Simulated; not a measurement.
# C2H8InN: trial inputs and their diagnosis

Aim: try 3 inputs for C2H8InN as typed, read how each ends, and find what has to change.

The runs use an electronic-structure code, Gaussian basis; the settings change from run to run.

### 1 The molecule

The structure was relaxed beforehand with PBE0-D4 in a triple-zeta def2 set. In takes a core potential in def2 sets; no spin-orbit term is included.

SMILES `[CH3][In]([CH3])[NH2]`, 12 atoms, charge 0, spin multiplicity 1.

Atoms are counted from 1 here; the program's logs count them from 0.

Bond lengths: C1–In2 2.149 Å, C1–H5 1.091 Å, C1–H6 1.091 Å, C1–H7 1.090 Å, In2–C3 2.149 Å, In2–N4 2.021 Å, C3–H8 1.092 Å, C3–H9 1.090 Å, C3–H10 1.091 Å, N4–H11 1.007 Å, N4–H12 1.007 Å. Angles: In2–C1–H5 110.4°, In2–C1–H6 110.4°, In2–C1–H7 110.4°, H5–C1–H6 107.9°, H5–C1–H7 108.9°, H6–C1–H7 108.8°, C1–In2–C3 131.2°, C1–In2–N4 114.4°, C3–In2–N4 114.4°, In2–C3–H8 110.1°, In2–C3–H9 110.3°, In2–C3–H10 110.8°, H8–C3–H9 108.6°, H8–C3–H10 108.0°, H9–C3–H10 109.0°, In2–N4–H11 124.6°, In2–N4–H12 124.6°, H11–N4–H12 110.8°.

### 2 Try 1

File in.yaml:

```yaml
crystal:
  periodic: [false, false, false]
  atoms:
    - {symbol: C, position_ang: [-0.704033, 1.760444, -0.949170]}
    - {symbol: In, position_ang: [-0.031450, -0.059439, -0.025761]}
    - {symbol: C, position_ang: [1.487008, -0.418690, 1.451512]}
    - {symbol: N, position_ang: [-0.992737, -1.721265, -0.656250]}
    - {symbol: H, position_ang: [0.123739, 2.259036, -1.456439]}
    - {symbol: H, position_ang: [-1.098214, 2.445431, -0.196321]}
    - {symbol: H, position_ang: [-1.487741, 1.549569, -1.677260]}
    - {symbol: H, position_ang: [1.159572, -0.044714, 2.423737]}
    - {symbol: H, position_ang: [1.685484, -1.487425, 1.538565]}
    - {symbol: H, position_ang: [2.413291, 0.094175, 1.188068]}
    - {symbol: H, position_ang: [-1.744480, -1.726597, -1.325503]}
    - {symbol: H, position_ang: [-0.810439, -2.650525, -0.315179]}
basis:
  gaussian: {orbitals: def2-TZVPP, nuclear_model: gaussian}
total_charge: 1
magnetization: {spin_polarized: true, initial_magnetization: 1}
hamiltonian: {xc: {name: M06-2X}}
scf: {lower_state_search: off}
output: {forces: true}
```

Run with:

```console
dft run in.yaml --threads 4 --pin off --events-out ev --progress --plain --max-ram 10444MiB
```

Standard output:

```text
Error: YAML parse error: error: line 20 column 19: hamiltonian.xc: no functional is named "M06-2X"; the names, which are not case-sensitive, are SVWN5, SPW92, PBE, PBE0, PBEsol, revPBE, revPBE0, RPBE, rPW86-PBE, HSE06, wPBEh, LC-wPBE, HISS, HF, BLYP, B3LYP, B3LYP5, BHLYP, CAM-B3LYP, r2SCAN, r2SCANh, r2SCAN0, r2SCAN50, B97, wB97, wB97X, wB97X-V, B97M-V, wB97M-V, B2PLYP, B2GP-PLYP, PBE0-DH, PBE-QIDH
  --> <input>:20:19
   |
18 | total_charge: 1
19 | magnetization: {spin_polarized: true, initial_magnetization: 1}
20 | hamiltonian: {xc: {name: M06-2X}}
   |                   ^ hamiltonian.xc: no functional is named "M06-2X"; the names, which are not case-sensitive, are SVWN5, SPW92, PBE, PBE0, PBEsol, revPBE, revPBE0, RPBE, rPW86-PBE, HSE06, wPBEh, LC-wPBE, HISS, HF, BLYP, B3LYP, B3LYP5, BHLYP, CAM-B3LYP, r2SCAN, r2SCANh, r2SCAN0, r2SCAN50, B97, wB97, wB97X, wB97X-V, B97M-V, wB97M-V, B2PLYP, B2GP-PLYP, PBE0-DH, PBE-QIDH
21 | scf: {lower_state_search: off}
22 | output: {forces: true}
   |
```

Wall time 0.05 s (4 threads of Intel Xeon 6975P-C, shared host).

What is wrong: Refused before any calculation. The method's name isn't one that the program takes here. It also asks for charge 1 and multiplicity 2, another species or state than the molecule above. Cure: name a functional that the program knows, and set charge and spin to those of the species named.

### 3 Try 2

File in.yaml:

```yaml
crystal:
  periodic: [false, false, false]
  atoms:
    - {symbol: C, position_ang: [-1.548872, 3.872977, -2.088173]}
    - {symbol: In, position_ang: [-0.069191, -0.130766, -0.056675]}
    - {symbol: C, position_ang: [3.271419, -0.921119, 3.193327]}
    - {symbol: N, position_ang: [-2.184021, -3.786783, -1.443749]}
    - {symbol: H, position_ang: [0.272226, 4.969879, -3.204165]}
    - {symbol: H, position_ang: [-2.416070, 5.379949, -0.431907]}
    - {symbol: H, position_ang: [-3.273030, 3.409052, -3.689971]}
    - {symbol: H, position_ang: [2.551057, -0.098371, 5.332222]}
    - {symbol: H, position_ang: [3.708064, -3.272336, 3.384842]}
    - {symbol: H, position_ang: [5.309240, 0.207186, 2.613749]}
    - {symbol: H, position_ang: [-3.837855, -3.798513, -2.916106]}
    - {symbol: H, position_ang: [-1.782966, -5.831156, -0.693394]}
basis:
  gaussian: {orbitals: def2-SVP}
total_charge: 1
magnetization: {spin_polarized: true, initial_magnetization: 1}
hamiltonian: {xc: {name: r2SCAN0}}
output: {forces: true}
```

The command is unchanged.

Standard output, cut to the lines that bear on the results:

```text
Functional definition: r2SCAN0
  name "r2SCAN0"
  cite "Bursch, Neugebauer, Ehlert & Grimme, J. Chem. Phys. 156, 134105 (2022) doi:10.1063/5.0086040"
  cite "Furness, Kaplan, Ning, Perdew & Sun, J. Phys. Chem. Lett. 11, 8208 (2020) doi:10.1021/acs.jpclett.0c02405"
  cite "Furness, Kaplan, Ning, Perdew & Sun, J. Phys. Chem. Lett. 11, 9248 (2020) doi:10.1021/acs.jpclett.0c03077"
  parent r2scan
[...]
1175 factors; integrals over basis functions are off by at most 7.4e-4 eV
[...]
mean field -8818.97908183 eV, -324.0915035387 hartree, gradient 3.5e-6 eV, S^2 6.863936; 12 other end points of the search recorded, 0 dependent functions left out
[...]
reference -8818.97911041 eV, -324.0915045888 hartree; 24, 23 occupied and 84, 85 virtual orbitals, 1175 factors
Total energy: -8818.97911041 eV, -324.0915045888 hartree
[...]
Atom 2 at     3.271419    -0.921119     3.193327 Å, force     0.464747     0.029258     0.475497 eV/Å
Atom 3 at    -2.184021    -3.786783    -1.443749 Å, force    -0.359449    -0.584242    -0.204337 eV/Å
Atom 4 at     0.272226     4.969879    -3.204165 Å, force    -0.049643    -0.147270    -0.037263 eV/Å
Atom 5 at    -2.416070     5.379949    -0.431907 Å, force    -0.060676    -0.144968    -0.025556 eV/Å
Atom 6 at    -3.273030     3.409052    -3.689971 Å, force     0.530887     0.131664     0.494806 eV/Å
Atom 7 at     2.551057    -0.098371     5.332222 Å, force     0.229756    -0.260609    -0.659029 eV/Å
Atom 8 at     3.708064    -3.272336     3.384842 Å, force    -0.113562     0.607735    -0.050736 eV/Å
Atom 9 at     5.309240     0.207186     2.613749 Å, force    -0.630336    -0.358180     0.186754 eV/Å
Atom 10 at    -3.837855    -3.798513    -2.916106 Å, force     0.538717    -0.023533     0.484366 eV/Å
Atom 11 at    -1.782966    -5.831156    -0.693394 Å, force    -0.150926     0.656963    -0.261243 eV/Å
Dipole moment:     0.082810     0.002759     0.048066 e Å
```

Wall time 25 s (4 threads of Intel Xeon 6975P-C, shared host).

**Diagnosis.** The run converged, but a converged run isn't a right one. The geometry is stretched to more than twice its size. The shortest distance is 2.21 Å (N4–H11), against 1.01 Å in the relaxed molecule. It also asks for charge 1 and multiplicity 2, another species or state than the molecule above. Its energy is no property of the relaxed molecule. Fix: use the relaxed coordinates, and set charge and spin to those of the species named.

### 4 Try 3

File in.yaml:

```yaml
crystal:
  periodic: [false, false, false]
  atoms:
    - {symbol: C, position_ang: [-0.737889, 1.735283, -0.904634]}
    - {symbol: In, position_ang: [-0.038500, -0.071933, -0.075660]}
    - {symbol: C, position_ang: [1.496381, -0.432183, 1.505353]}
    - {symbol: N, position_ang: [-1.032048, -1.768494, -0.680051]}
    - {symbol: H, position_ang: [0.095035, 2.231803, -1.513135]}
    - {symbol: H, position_ang: [-1.094585, 2.395899, -0.225318]}
    - {symbol: H, position_ang: [-1.509408, 1.505912, -1.630615]}
    - {symbol: H, position_ang: [1.106047, -0.036813, 2.431581]}
    - {symbol: H, position_ang: [1.629577, -1.501067, 1.624777]}
    - {symbol: H, position_ang: [2.394980, 0.075746, 1.264120]}
    - {symbol: H, position_ang: [-1.756062, -1.667709, -1.367584]}
    - {symbol: H, position_ang: [-0.781577, -2.672157, -0.346871]}
basis:
  gaussian: {orbitals: def2-TZVP, fitting: {mean_field: def2-universal-jkfit}}
magnetization: {spin_polarized: true, initial_magnetization: 1}
hamiltonian: {xc: {name: wB97X}, pseudopotentials: {relativity: scalar}}
```

The command is unchanged.

Standard output:

```text
Error: a molecule whose nuclei and cores have a total charge of 48 cannot have a net charge of 0 together with 1 unpaired electrons
```

Run time: 0.05 s. Hardware: 4 threads of Intel Xeon 6975P-C, shared host.

**Diagnosis.** The program refused the input. The number of unpaired electrons doesn't fit the electron count. Its coordinates are also moved off the relaxed structure (shortest distance 1.00 Å, against 1.01 Å), and have to be restored too. To mend it, make charge and initial_magnetization agree: an even electron count takes an even number of unpaired electrons.

### 5 Summary

| try | level | ended | cause | time |
| --- | --- | --- | --- | --- |
| 1 | M06-2X/def2-TZVPP | refused | the method's name isn't one that the program takes here | 0.05 s |
| 2 | r2SCAN0/def2-SVP | converged | the geometry is stretched to more than twice its size | 25 s |
| 3 | wB97X/def2-TZVP | refused | the number of unpaired electrons doesn't fit the electron count | 0.05 s |

**Reading.** 2 refused, 1 converged. A refusal costs next to no computing time. The dangerous case is the input that converges on a wrong geometry, charge, spin, basis or grid: often only a look at the input shows it.
